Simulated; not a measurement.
# Ti⁺ in [Ar] 3d2 4s1: an all-electron calculation

Aim: the levels, the sizes of the orbitals and the parts of the energy of the titanium ion Ti+.

The numbers are computed with a radial shooting solver on a logarithmic mesh, Libxc functionals (non-relativistic Kohn-Sham, LDA (Slater exchange, Perdew-Wang correlation), spin-unpolarised, spherical densities, point nucleus), except any that are marked as measured or tabulated.

**Measured values to compare with.**

NIST reports: ionisation energy of Ti⁺ 13.5755 ± 0.0025 eV.

How close the calculation comes is told below.

## Step 1: What is computed

| Property | Result |
| --- | --- |
| element | titanium (Z = 22) |
| charge | +1 |
| electrons | 21 |
| configuration | [Ar] 3d2 4s1 |

Outer shells as boxes (Hund's rule):

Ti⁺
```
[Ar] core
3d [↑ ][↑ ][  ][  ][  ]
4s [↑ ]
```

In the logs a row gives level, spin channel, occupation and eigenvalue; Etot, Ekin, Encl (electron-nucleus), Eh (Hartree) and Exc are energies, all in hartree; err is the last residual, it the number of iterations.

## Step 2: The run

Settings of this run:

```text
Z 22
configuration [Ar] 3d2 4s1 4p0 5s0
relativity non-relativistic
functional lda,pw
spin unpolarised
nucleus point
```

On the command line:

```
> python run_ks.py task.json out
```

All runs below come from this command, one after another.

The program printed:

```text
1s      1   2.0000        -177.55026788
2s      1   2.0000         -19.72632565
2p      1   6.0000         -16.55423022
3s      1   2.0000          -2.52780397
3p      1   6.0000          -1.69269592
3d      1   2.0000          -0.43308258
4s      1   1.0000          -0.38632768
4p      1   0.0000          -0.24881201
5s      1   0.0000          -0.11130847
Etot -846.9948980434664
Ekin 845.7901427240199
Encl -2002.6072225430457
Eh 349.46461153391516
Exc -39.64242975835562
err 1.4309054288134637e-09
it 14
```

Residual by iteration: 1.6e+00, 9.0e-01, 1.8e-01, 7.1e-02, 2.5e-02, 2.4e-03, 1.0e-03, 2.8e-04, 5.9e-06, 2.7e-06, 1.5e-06, 6.1e-08, 1.4e-09, 1.4e-09.

## Step 3: Shells

Radial moments (bohr):

```
level  occupation  energy (eV)      <r>  outermost maximum (interpolated)  90 % within  nodes
   1s           2      -4831.4  0.07031                            0.0462        0.125      0
   2s           2      -536.78   0.3286                             0.272        0.510      1
   2p           6      -450.46   0.2913                             0.220        0.479      0
   3s           2      -68.785    1.016                             0.876         1.52      2
   3p           6      -46.061    1.089                             0.903         1.68      1
   3d           2      -11.785    1.507                             0.970         2.63      0
   4s           1      -10.513    3.178                              2.75         4.69      3
   4p           0       -6.771    3.881                              3.33         5.77      2
   5s           0       -3.029    7.554                              6.98         10.9      4
```

Radial density 4πr²ρ:

```
r (bohr)  4πr²ρ (e/bohr)
 0.00307          0.7359
 0.00477           1.647
 0.00741           3.535
  0.0115           7.122
  0.0179           13.00
  0.0277           20.42
  0.0434           25.68
  0.0674           23.96
   0.105           19.57
   0.162           23.74
   0.252           27.29
   0.392           14.76
   0.608           8.139
   0.952           10.04
    1.48           4.525
    2.30           1.092
    3.56          0.3836
    5.53         0.05017
```

Electron localisation function: r (bohr), ELF and a bar.

```
  0.00229  1.00 ##############################
  0.00355  1.00 ##############################
  0.00551  1.00 ##############################
  0.00856  1.00 ##############################
   0.0134  1.00 ##############################
   0.0208  1.00 ##############################
   0.0323  0.99 ##############################
   0.0501  0.95 #############################
   0.0778  0.58 #################
    0.121  0.27 ########
    0.188  0.68 #####################
    0.294  0.84 #########################
    0.456  0.23 #######
    0.708  0.49 ###############
     1.10  0.82 #########################
     1.71  0.35 ##########
     2.65  0.12 ####
     4.12  0.43 #############
     6.44  0.20 ######
```

Radial Coulomb (F) and exchange (G) integrals, eV:

```
integral  shells   value
      F0  4s, 4s   7.712
      F0  4s, 3d   9.485
      G2  4s, 3d   1.588
      F0  4s, 3p   9.873
      G1  4s, 3p   0.661
      F0  4s, 3s   9.933
      G0  4s, 3s   0.464
      F0  4s, 4p   6.894
      G1  4s, 4p   4.481
      F0  3d, 3d  16.862
```

X-ray form factor f at sin θ/λ (1/Å): 0.05: 20.49, 0.15: 17.65, 0.25: 14.57, 0.4: 10.84, 0.6: 7.99, 1: 5.71, 1.5: 3.62.

## Step 4: What came out

```
                        quantity                value
                    total energy   -846.99490 hartree
exchange-correlation share of it               4.68 %
                            −T/E               0.9986
          highest occupied level       4s, -10.513 eV
    most extended occupied level  4s, <r> = 3.18 bohr
 radius at density 0.001 e/bohr³            4.19 bohr
    maxima of the radial density                    3
         ionisation energy, NIST     13.576 (exp.) eV
```

What this shows: 4 principal shells are occupied and 3 maxima appear in the radial density; where shells overlap, one shows as a shoulder or not at all. −T/E = 0.9986, near the virial value of 1. Minus the highest eigenvalue, 10.513 eV, is 77 % of the tabulated ionisation energy (13.576 eV); the potential of a semilocal functional falls off too fast, so its top eigenvalue is too shallow. Spin polarisation and multiplet splitting are left out.

Cost: the run behind this took 0.09 s of wall time on one thread (processor not recorded).
